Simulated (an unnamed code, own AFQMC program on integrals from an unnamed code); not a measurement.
**ZrH₂Se₂F₂+ (doublet): AFQMC on the coupled-cluster ladder as a vertical ion, def2-SVP**

Aim: compute ZrH₂Se₂F₂+ (doublet) with auxiliary-field quantum Monte Carlo on the same integrals as coupled cluster, and set the energies side by side.

Computed with the unnamed code, Gaussian basis, and an in-house AFQMC program on its integrals; all values are calculated. Level: def2-SVP, frozen cores.

To be run: CCSD(T) on UHF; PBE (unrestricted); r2SCAN (unrestricted); CCSD(T) on UHF; PBE0 (unrestricted); MP2 on UHF; B3LYP (unrestricted); wB97M-V (unrestricted); B2PLYP (unrestricted); Phaseless AFQMC, CISD trial on UHF; CCSD(T) on ROHF; Phaseless AFQMC, CISD trial on ROHF.

17 further runs of the same task are left out: 2 that didn't finish, 15 set aside as unsound or not needed.

## 1. The geometry

The geometry is that of the parent species, a PBE0/def2-SVP stationary point (not a proven minimum); the ion is not relaxed. No spin-orbit coupling is included. Elements past krypton take def2 core potentials. The filled d shell of Se may be among the frozen orbitals whatever the setting's name suggests; the logs give the count.

7 atoms, charge 1, spin multiplicity 2.

Atoms are counted from 1 here; the program's logs count them from 0.

Bond lengths: F1–Zr2 1.889 Å, Zr2–F3 1.892 Å, Zr2–Se4 2.567 Å, Zr2–Se5 2.574 Å, Se4–H6 1.476 Å, Se5–H7 1.477 Å. Angles: F1–Zr2–F3 115.1°, F1–Zr2–Se4 104.7°, F1–Zr2–Se5 110.8°, F3–Zr2–Se4 111.6°, F3–Zr2–Se5 106.4°, Se4–Zr2–Se5 108.1°, Zr2–Se4–H6 88.4°, Zr2–Se5–H7 87.8°.

Coordinates:

```xyz
7

F     0.3681   -2.4105   -0.5071
Zr    0.1736   -0.6177    0.0569
F     1.2615   -0.1134    1.5199
Se   -2.3223   -0.3733    0.6045
Se    0.7340    1.0083   -1.8580
H    -2.0231    0.9528    1.1807
H     1.8693    1.4860   -1.0426
```

## 2. CCSD(T) on UHF

in.yaml reads:

```yaml
crystal:
  periodic: [false, false, false]
  atoms:
    - {symbol: F, position_ang: [0.368081, -2.410462, -0.507093]}
    - {symbol: Zr, position_ang: [0.173600, -0.617722, 0.056884]}
    - {symbol: F, position_ang: [1.261532, -0.113444, 1.519898]}
    - {symbol: Se, position_ang: [-2.322275, -0.373294, 0.604531]}
    - {symbol: Se, position_ang: [0.734048, 1.008256, -1.857979]}
    - {symbol: H, position_ang: [-2.023077, 0.952801, 1.180726]}
    - {symbol: H, position_ang: [1.869291, 1.485966, -1.042567]}
basis:
  gaussian: {orbitals: def2-SVP}
total_charge: 1
magnetization: {spin_polarized: true, initial_magnetization: 1}
correlation: {method: ccsd_t, electrons: outside_noble_gas, hamiltonian_folder: ham}
```

The run is started by

```console
$ dft run in.yaml --threads 1 --pin off --events-out ev --progress --plain --max-ram 15360MiB --backend cuda --devices 0, --max-vram 18GiB
```

Log:

```text
Functional definition: HF
  name "HF"
  cite "Fock, Z. Phys. 61, 126 (1930) doi:10.1007/BF01340294"
  parent pbe
  exchange = exact_x
  correlation = 0
1302 factors; integrals over basis functions are off by at most 9.5e-4 eV
mean field evaluation 1: about -137285.3560 eV, gradient 4.5e1 eV
mean field evaluation 2: about -137285.3911 eV, gradient 4.5e1 eV
mean field evaluation 4: about -137293.0710 eV, gradient 2.8e0 eV
mean field evaluation 8: about -137293.2637 eV, gradient 5.2e-1 eV
mean field evaluation 16: about -137293.2864 eV, gradient 1.2e-1 eV
mean field evaluation 32: about -137292.3150 eV, gradient 1.9e0 eV
mean field evaluation 64: about -137293.2928 eV, gradient 5.3e-1 eV
mean field evaluation 96: about -137293.3664 eV, gradient 4.4e-1 eV
mean field evaluation 128: about -137286.7967 eV, gradient 1.4e1 eV
mean field evaluation 160: about -137292.0223 eV, gradient 6.9e-1 eV
mean field evaluation 192: about -137292.1055 eV, gradient 6.0e-2 eV
mean field evaluation 224: about -137290.4057 eV, gradient 4.3e0 eV
mean field evaluation 256: about -137290.8892 eV, gradient 5.9e0 eV
mean field evaluation 288: about -137289.3878 eV, gradient 8.3e0 eV
mean field evaluation 320: about -137289.9957 eV, gradient 1.0e1 eV
mean field evaluation 352: about -137292.2145 eV, gradient 3.0e0 eV
mean field evaluation 384: about -137292.2223 eV, gradient 9.7e-3 eV
mean field evaluation 416: about -137291.6075 eV, gradient 7.2e-2 eV
mean field evaluation 448: about -137291.3173 eV, gradient 4.6e-1 eV
mean field evaluation 480: about -137289.9282 eV, gradient 1.5e0 eV
mean field evaluation 512: about -137292.2195 eV, gradient 1.0e-1 eV
mean field evaluation 544: about -137292.1010 eV, gradient 2.8e-1 eV
mean field evaluation 576: about -137292.0505 eV, gradient 2.0e-1 eV
mean field evaluation 608: about -137290.6916 eV, gradient 1.8e0 eV
mean field evaluation 640: about -137293.2792 eV, gradient 2.1e-6 eV
mean field -137293.37220982 eV, -5045.4383679206 hartree, gradient 2.4e-6 eV, S^2 0.770095; 17 other end points of the search recorded, 0 dependent functions left out
determinant -137293.37220982 eV, -5045.4383679206 hartree, with singles and doubles -137313.25600225 eV, -5046.1690838149 hartree
determinant -137293.33108883 eV, -5045.4368567521 hartree, with singles and doubles -137313.21588638 eV, -5046.1676095837 hartree
determinant -137293.27917484 eV, -5045.4349489484 hartree, with singles and doubles -137313.32422006 eV, -5046.1715907730 hartree
determinant -137292.22231420 eV, -5045.3961100362 hartree, with singles and doubles -137312.48916012 eV, -5046.1409028865 hartree
determinant -137292.10527510 eV, -5045.3918089286 hartree, with singles and doubles -137312.04355689 eV, -5046.1245272697 hartree
determinant -137292.04657565 eV, -5045.3896517637 hartree, with singles and doubles -137311.94266221 eV, -5046.1208194587 hartree
determinant -137291.60721985 eV, -5045.3735057358 hartree, with singles and doubles -137311.92661728 eV, -5046.1202298182 hartree
determinant -137291.32061793 eV, -5045.3629733095 hartree, with singles and doubles -137311.60604210 eV, -5046.1084488978 hartree
determinant -137290.10965197 eV, -5045.3184711311 hartree, with singles and doubles -137309.14343305 eV, -5046.0179496844 hartree
determinant -137290.08155724 eV, -5045.3174386688 hartree, with singles and doubles -137309.17509846 eV, -5046.0191133666 hartree
determinant -137293.37220982 eV, -5045.4383679206 hartree, with singles and doubles -137313.29885755 eV, -5046.1706587179 hartree
determinant -137293.33108883 eV, -5045.4368567521 hartree, with singles and doubles -137313.27466889 eV, -5046.1697698014 hartree
determinant -137293.27917484 eV, -5045.4349489484 hartree, with singles and doubles -137313.33629242 eV, -5046.1720344241 hartree
34 core orbitals not correlated: weight in the atoms' cores, before any rotation towards them, 0.762 or more for the frozen orbitals, at most 0.230 for the correlated occupied ones
reference -137293.27917484 eV, -5045.4349489484 hartree; 16, 15 occupied and 83, 84 virtual orbitals, 1302 factors
second order -19.19032258 eV of doubles, -0.00000000 eV of singles
cycle   1  -19.14184866 eV  change   -4.7e-1 eV  update   1.6e-1
cycle   2  -19.76584292 eV  change   -6.2e-1 eV  update   6.5e-2
cycle   3  -20.03304950 eV  change   -2.7e-1 eV  update   4.2e-2
cycle   4  -20.05093684 eV  change   -1.8e-2 eV  update   1.8e-2
cycle   5  -20.04504522 eV  change    5.9e-3 eV  update   1.0e-2
cycle   6  -20.05178746 eV  change   -6.7e-3 eV  update   5.5e-3
cycle   7  -20.05443929 eV  change   -2.7e-3 eV  update   3.7e-3
cycle   8  -20.05580224 eV  change   -1.4e-3 eV  update   3.0e-3
cycle   9  -20.05743554 eV  change   -1.6e-3 eV  update   2.2e-3
cycle  10  -20.05671620 eV  change    7.2e-4 eV  update   1.4e-3
cycle  11  -20.05667519 eV  change    4.1e-5 eV  update   7.6e-4
cycle  12  -20.05701742 eV  change   -3.4e-4 eV  update   3.7e-4
cycle  13  -20.05721323 eV  change   -2.0e-4 eV  update   1.8e-4
cycle  14  -20.05710990 eV  change    1.0e-4 eV  update   9.8e-5
cycle  15  -20.05713414 eV  change   -2.4e-5 eV  update   6.1e-5
cycle  16  -20.05710017 eV  change    3.4e-5 eV  update   4.1e-5
cycle  17  -20.05710424 eV  change   -4.1e-6 eV  update   2.9e-5
perturbative correction -0.67734834 eV, -0.0248920922 hartree
WARN: these amplitudes may be one of several solutions (largest doubles amplitude 0.05, level shift 1.09 eV)
Total energy: -137314.01362742 eV, -5046.1969260264 hartree
```

Wall time 14 s (1 × NVIDIA H100 80GB HBM3 with 1 thread of AMD EPYC 7R13 (Zen 3), shared host); peak host memory 2.5 GiB.

From the report: ⟨S²⟩ of the determinant 0.941 (pure doublet: 0.75); correlation -20.7345 eV; T1 0.031; largest double amplitude 0.05. The report flags that the cluster equations may have other roots.

This run also writes the integrals to the folder ham.

## 3. PBE (unrestricted)

Edit in.yaml of step 2 so:

```diff
@@ -14,2 +14,3 @@
 magnetization: {spin_polarized: true, initial_magnetization: 1}
-correlation: {method: ccsd_t, electrons: outside_noble_gas, hamiltonian_folder: ham}
+hamiltonian: {xc: {name: PBE}}
+output: {orbitals: {seedname: orbitals}}
```

The run is started by

```console
$ dft run in.yaml --threads 1 --pin off --events-out ev --progress --plain --max-ram 5120MiB --backend cpu
```

Log:

```text
Functional definition: PBE
  name "PBE"
  cite "Perdew, Burke & Ernzerhof, Phys. Rev. Lett. 77, 3865 (1996) doi:10.1103/PhysRevLett.77.3865"
  parent pbe
  parameter kappa = 0.804
  parameter beta = 0.06672455060314922
  exchange = pbe_x(kappa = kappa, mu = beta*pi^2/3)
  correlation = pbe_c(beta = beta)
1382 factors; their error is unknown
mean field evaluation 1: about -137386.6898 eV, gradient 6.1e1 eV
mean field evaluation 2: about -136999.3609 eV, gradient 2.6e2 eV
mean field evaluation 4: about -137386.2512 eV, gradient 4.7e1 eV
mean field evaluation 8: about -137400.0888 eV, gradient 1.3e0 eV
mean field evaluation 16: about -137399.8857 eV, gradient 1.5e-2 eV
mean field evaluation 32: about -137399.3108 eV, gradient 1.4e-3 eV
mean field -137399.88573917 eV, -5049.3526679271 hartree, gradient 8.4e-6 eV, S^2 0.756262; 2 other end points of the search recorded, 0 dependent functions left out
reference -137399.88581509 eV, -5049.3526707171 hartree; 50, 49 occupied and 83, 84 virtual orbitals, 1382 factors
Total energy: -137399.88581509 eV, -5049.3526707171 hartree
```

Run time: 16 s. Hardware: 1 thread of AMD EPYC 7R13 (Zen 3), shared host; peak memory 2.5 GiB.

From the report: ⟨S²⟩ of the determinant 0.756 (pure doublet: 0.75).

## 4. r2SCAN (unrestricted)

Edit in.yaml of step 3 so:

```diff
@@ -14,3 +14,2 @@
 magnetization: {spin_polarized: true, initial_magnetization: 1}
-hamiltonian: {xc: {name: PBE}}
-output: {orbitals: {seedname: orbitals}}
+hamiltonian: {xc: {name: r2SCAN}}
```

Same command.

Log:

```text
Functional definition: r2SCAN
  name "r2SCAN"
  cite "Furness, Kaplan, Ning, Perdew & Sun, J. Phys. Chem. Lett. 11, 8208 (2020) doi:10.1021/acs.jpclett.0c02405"
  cite "Furness, Kaplan, Ning, Perdew & Sun, J. Phys. Chem. Lett. 11, 9248 (2020) doi:10.1021/acs.jpclett.0c03077"
  parent r2scan
  parameter k0 = 0.174
  parameter k1 = 0.065
  parameter a1 = 4.9479
  exchange = r2scan_x(k0 = k0, k1 = k1, a1 = a1)
  correlation = r2scan_c
1382 factors; their error is unknown
mean field evaluation 1: about -137410.8461 eV, gradient 5.7e1 eV
mean field evaluation 2: about -137102.3415 eV, gradient 2.6e2 eV
mean field evaluation 4: about -137418.4543 eV, gradient 2.6e1 eV
mean field evaluation 8: about -137422.3888 eV, gradient 4.3e-1 eV
mean field evaluation 16: about -137422.1809 eV, gradient 5.3e-3 eV
mean field evaluation 32: about -137421.1865 eV, gradient 2.0e0 eV
mean field -137422.18094589 eV, -5050.1720016616 hartree, gradient 8.5e-5 eV, S^2 0.762957; 2 other end points of the search recorded, 0 dependent functions left out
reference -137422.18098824 eV, -5050.1720032181 hartree; 50, 49 occupied and 83, 84 virtual orbitals, 1382 factors
Total energy: -137422.18098824 eV, -5050.1720032181 hartree
```

Wall time 36 s (1 thread of AMD EPYC 7R13 (Zen 3), shared host); peak memory 2.5 GiB.

From the report: ⟨S²⟩ of the determinant 0.763 (pure doublet: 0.75).

## 5. CCSD(T) on UHF

Edit in.yaml of step 4 so:

```diff
@@ -11,5 +11,5 @@
 basis:
-  gaussian: {orbitals: def2-SVP}
+  gaussian: {orbitals: def2-TZVPP}
 total_charge: 1
 magnetization: {spin_polarized: true, initial_magnetization: 1}
-hamiltonian: {xc: {name: r2SCAN}}
+correlation: {method: ccsd_t, electrons: outside_noble_gas}
```

The run is started by

```console
$ dft run in.yaml --threads 1 --pin off --events-out ev --progress --plain --max-ram 15360MiB --backend cuda --devices 0, --max-vram 18GiB
```

Log:

```text
Functional definition: HF
  name "HF"
  cite "Fock, Z. Phys. 61, 126 (1930) doi:10.1007/BF01340294"
  parent pbe
  exchange = exact_x
  correlation = 0
1594 factors; integrals over basis functions are off by at most 8.0e-4 eV
mean field evaluation 1: about -137308.6035 eV, gradient 4.8e1 eV
mean field evaluation 2: about -137308.6183 eV, gradient 4.8e1 eV
mean field evaluation 4: about -137316.6686 eV, gradient 3.1e0 eV
mean field evaluation 8: about -137316.8921 eV, gradient 3.5e-1 eV
mean field evaluation 16: about -137316.8959 eV, gradient 1.3e-1 eV
mean field evaluation 32: about -137313.7320 eV, gradient 4.9e0 eV
mean field evaluation 64: about -137316.9637 eV, gradient 9.3e-2 eV
mean field evaluation 96: about -137317.0088 eV, gradient 3.0e-1 eV
mean field evaluation 128: about -137315.7192 eV, gradient 1.2e0 eV
mean field evaluation 160: about -137315.8380 eV, gradient 3.9e-2 eV
mean field evaluation 192: about -137314.2296 eV, gradient 4.0e0 eV
mean field evaluation 224: about -137313.8398 eV, gradient 3.1e-1 eV
mean field evaluation 256: about -137312.6864 eV, gradient 8.8e0 eV
mean field evaluation 288: about -137314.0833 eV, gradient 1.7e0 eV
mean field evaluation 320: about -137315.8534 eV, gradient 1.0e-1 eV
mean field evaluation 352: about -137315.3339 eV, gradient 3.1e-1 eV
mean field evaluation 384: about -137314.7013 eV, gradient 4.4e0 eV
mean field evaluation 416: about -137313.4752 eV, gradient 4.7e-1 eV
mean field evaluation 448: about -137315.8549 eV, gradient 5.3e-2 eV
mean field evaluation 480: about -137315.8377 eV, gradient 3.9e-2 eV
mean field evaluation 512: about -137316.8924 eV, gradient 3.6e-1 eV
mean field -137317.01553131 eV, -5046.3072439594 hartree, gradient 2.6e-6 eV, S^2 0.769784; 18 other end points of the search recorded, 0 dependent functions left out
determinant -137317.01553131 eV, -5046.3072439594 hartree, with singles and doubles -137342.51857331 eV, -5047.2444634663 hartree
determinant -137316.96393615 eV, -5046.3053478722 hartree, with singles and doubles -137342.46368461 eV, -5047.2424463438 hartree
determinant -137316.89291838 eV, -5046.3027380176 hartree, with singles and doubles -137342.57364932 eV, -5047.2464874727 hartree
determinant -137315.85558054 eV, -5046.2646165549 hartree, with singles and doubles -137341.69669263 eV, -5047.2142599084 hartree
determinant -137315.83788567 eV, -5046.2639662804 hartree, with singles and doubles -137341.31975292 eV, -5047.2004076297 hartree
determinant -137315.77505829 eV, -5046.2616574169 hartree, with singles and doubles -137341.22425319 eV, -5047.1968980792 hartree
determinant -137315.31855574 eV, -5046.2448812575 hartree, with singles and doubles -137341.20082604 eV, -5047.1960371477 hartree
determinant -137315.00874882 eV, -5046.2334960632 hartree, with singles and doubles -137340.87071036 eV, -5047.1839056198 hartree
determinant -137313.78007857 eV, -5046.1883432646 hartree, with singles and doubles -137338.42393059 eV, -5047.0939881220 hartree
determinant -137313.75540537 eV, -5046.1874365412 hartree, with singles and doubles -137338.45761624 eV, -5047.0952260468 hartree
determinant -137317.01553131 eV, -5046.3072439594 hartree, with singles and doubles -137342.44829904 eV, -5047.2418809348 hartree
determinant -137316.96393615 eV, -5046.3053478722 hartree, with singles and doubles -137342.39519229 eV, -5047.2399292976 hartree
determinant -137316.89291838 eV, -5046.3027380176 hartree, with singles and doubles -137342.50187843 eV, -5047.2438499409 hartree
determinant -137317.01553131 eV, -5046.3072439594 hartree, with singles and doubles -137342.48861502 eV, -5047.2433625195 hartree
determinant -137316.96393615 eV, -5046.3053478722 hartree, with singles and doubles -137342.45321884 eV, -5047.2420617341 hartree
determinant -137316.89291838 eV, -5046.3027380176 hartree, with singles and doubles -137342.51585212 eV, -5047.2443634647 hartree
34 core orbitals not correlated: weight in the atoms' cores, before any rotation towards them, 0.711 or more for the frozen orbitals, at most 0.281 for the correlated occupied ones
reference -137316.89291838 eV, -5046.3027380176 hartree; 16, 15 occupied and 192, 193 virtual orbitals, 1594 factors
second order -24.82928240 eV of doubles, -0.00000000 eV of singles
cycle   1  -24.64150029 eV  change   -3.5e-1 eV  update   1.6e-1
cycle   2  -25.32692456 eV  change   -6.9e-1 eV  update   6.6e-2
cycle   3  -25.61564991 eV  change   -2.9e-1 eV  update   4.1e-2
cycle   4  -25.61646114 eV  change   -8.1e-4 eV  update   1.8e-2
cycle   5  -25.60896004 eV  change    7.5e-3 eV  update   1.1e-2
cycle   6  -25.61850450 eV  change   -9.5e-3 eV  update   5.5e-3
cycle   7  -25.62023888 eV  change   -1.7e-3 eV  update   3.6e-3
cycle   8  -25.62079017 eV  change   -5.5e-4 eV  update   2.9e-3
cycle   9  -25.62324557 eV  change   -2.5e-3 eV  update   2.3e-3
cycle  10  -25.62199459 eV  change    1.3e-3 eV  update   1.5e-3
cycle  11  -25.62202913 eV  change   -3.5e-5 eV  update   8.6e-4
cycle  12  -25.62306121 eV  change   -1.0e-3 eV  update   4.4e-4
cycle  13  -25.62279810 eV  change    2.6e-4 eV  update   2.3e-4
cycle  14  -25.62299739 eV  change   -2.0e-4 eV  update   1.3e-4
cycle  15  -25.62296737 eV  change    3.0e-5 eV  update   8.9e-5
cycle  16  -25.62289863 eV  change    6.9e-5 eV  update   6.4e-5
cycle  17  -25.62292644 eV  change   -2.8e-5 eV  update   4.4e-5
cycle  18  -25.62292344 eV  change    3.0e-6 eV  update   2.7e-5
perturbative correction -1.14028326 eV, -0.0419046368 hartree
WARN: these amplitudes may be one of several solutions (largest doubles amplitude 0.04, level shift 0.96 eV)
Total energy: -137343.65612508 eV, -5047.2862677230 hartree
```

It took 48 s on 1 × NVIDIA H100 80GB HBM3 with 1 thread of AMD EPYC 7R13 (Zen 3), shared host; peak host memory 2.5 GiB.

From the report: ⟨S²⟩ of the determinant 0.948 (pure doublet: 0.75); correlation -26.7632 eV; T1 0.030; largest double amplitude 0.04. The report flags that the cluster equations may have other roots.

## 6. PBE0 (unrestricted)

Edit in.yaml of step 5 so:

```diff
@@ -11,5 +11,6 @@
 basis:
-  gaussian: {orbitals: def2-TZVPP}
+  gaussian: {orbitals: def2-SVP}
 total_charge: 1
 magnetization: {spin_polarized: true, initial_magnetization: 1}
-correlation: {method: ccsd_t, electrons: outside_noble_gas}
+hamiltonian: {xc: {name: PBE0}}
+output: {orbitals: {seedname: orbitals}}
```

The run is started by

```console
$ dft run in.yaml --threads 1 --pin off --events-out ev --progress --plain --max-ram 5120MiB --backend cpu
```

Log:

```text
Functional definition: PBE0
  name "PBE0"
  cite "Adamo & Barone, J. Chem. Phys. 110, 6158 (1999) doi:10.1063/1.478522"
  cite "Perdew, Burke & Ernzerhof, Phys. Rev. Lett. 77, 3865 (1996) doi:10.1103/PhysRevLett.77.3865"
  parent pbe
  parameter a = 0.25
  parameter kappa = 0.804
  parameter beta = 0.06672455060314922
  exchange = (1 - a)*pbe_x(kappa = kappa, mu = beta*pi^2/3) + a*exact_x
  correlation = pbe_c(beta = beta)
1302 factors; integrals over basis functions are off by at most 9.5e-4 eV
mean field evaluation 1: about -137392.6108 eV, gradient 5.4e1 eV
mean field evaluation 2: about -137265.1540 eV, gradient 1.9e2 eV
mean field evaluation 4: about -137402.0773 eV, gradient 1.0e1 eV
mean field evaluation 8: about -137402.7760 eV, gradient 8.6e-1 eV
mean field evaluation 16: about -137402.7810 eV, gradient 4.8e-3 eV
mean field evaluation 32: about -137402.7193 eV, gradient 2.8e0 eV
mean field -137402.78104359 eV, -5049.4590684018 hartree, gradient 3.9e-5 eV, S^2 0.774490; 2 other end points of the search recorded, 0 dependent functions left out
reference -137402.78110137 eV, -5049.4590705252 hartree; 50, 49 occupied and 83, 84 virtual orbitals, 1302 factors
Total energy: -137402.78110137 eV, -5049.4590705252 hartree
```

It took 17 s on 1 thread of AMD EPYC 7R13 (Zen 3), shared host; peak memory 2.5 GiB.

From the report: ⟨S²⟩ of the determinant 0.774 (pure doublet: 0.75).

## 7. MP2 on UHF

Edit in.yaml of step 6 so:

```diff
@@ -11,6 +11,5 @@
 basis:
-  gaussian: {orbitals: def2-SVP}
+  gaussian: {orbitals: "def2-QZVPP.json"}
 total_charge: 1
 magnetization: {spin_polarized: true, initial_magnetization: 1}
-hamiltonian: {xc: {name: PBE0}}
-output: {orbitals: {seedname: orbitals}}
+correlation: {method: mp2, electrons: outside_noble_gas}
```

The run is started by

```console
$ dft run in.yaml --threads 1 --pin off --events-out ev --progress --plain --max-ram 15360MiB --backend cuda --devices 0, --max-vram 18GiB
```

Log:

```text
Functional definition: HF
  name "HF"
  cite "Fock, Z. Phys. 61, 126 (1930) doi:10.1007/BF01340294"
  parent pbe
  exchange = exact_x
  correlation = 0
2772 factors; integrals over basis functions are off by at most 6.3e-4 eV
mean field evaluation 1: about -137311.5574 eV, gradient 4.9e1 eV
mean field evaluation 2: about -137311.5652 eV, gradient 4.9e1 eV
mean field evaluation 4: about -137319.6277 eV, gradient 3.3e0 eV
mean field evaluation 8: about -137319.8522 eV, gradient 3.8e-1 eV
mean field evaluation 16: about -137319.8627 eV, gradient 2.1e-1 eV
mean field evaluation 32: about -137319.3246 eV, gradient 4.6e0 eV
mean field evaluation 64: about -137319.9845 eV, gradient 2.9e-1 eV
mean field -137319.98524287 eV, -5046.4163788464 hartree, gradient 2.3e-6 eV, S^2 0.769436; 8 other end points of the search recorded, 0 dependent functions left out
34 core orbitals not correlated: weight in the atoms' cores, before any rotation towards them, 0.719 or more for the frozen orbitals, at most 0.273 for the correlated occupied ones
reference -137319.98524287 eV, -5046.4163788464 hartree; 16, 15 occupied and 383, 384 virtual orbitals, 2772 factors
second order -26.88138314 eV of doubles, -0.00000000 eV of singles
Total energy: -137346.86662601 eV, -5047.4042514558 hartree
```

It took 13 s on 1 × NVIDIA H100 80GB HBM3 with 1 thread of AMD EPYC 7R13 (Zen 3), shared host; peak host memory 2.5 GiB.

From the report: ⟨S²⟩ of the determinant 0.769 (pure doublet: 0.75).

(Part 1 of 2 ends here.)
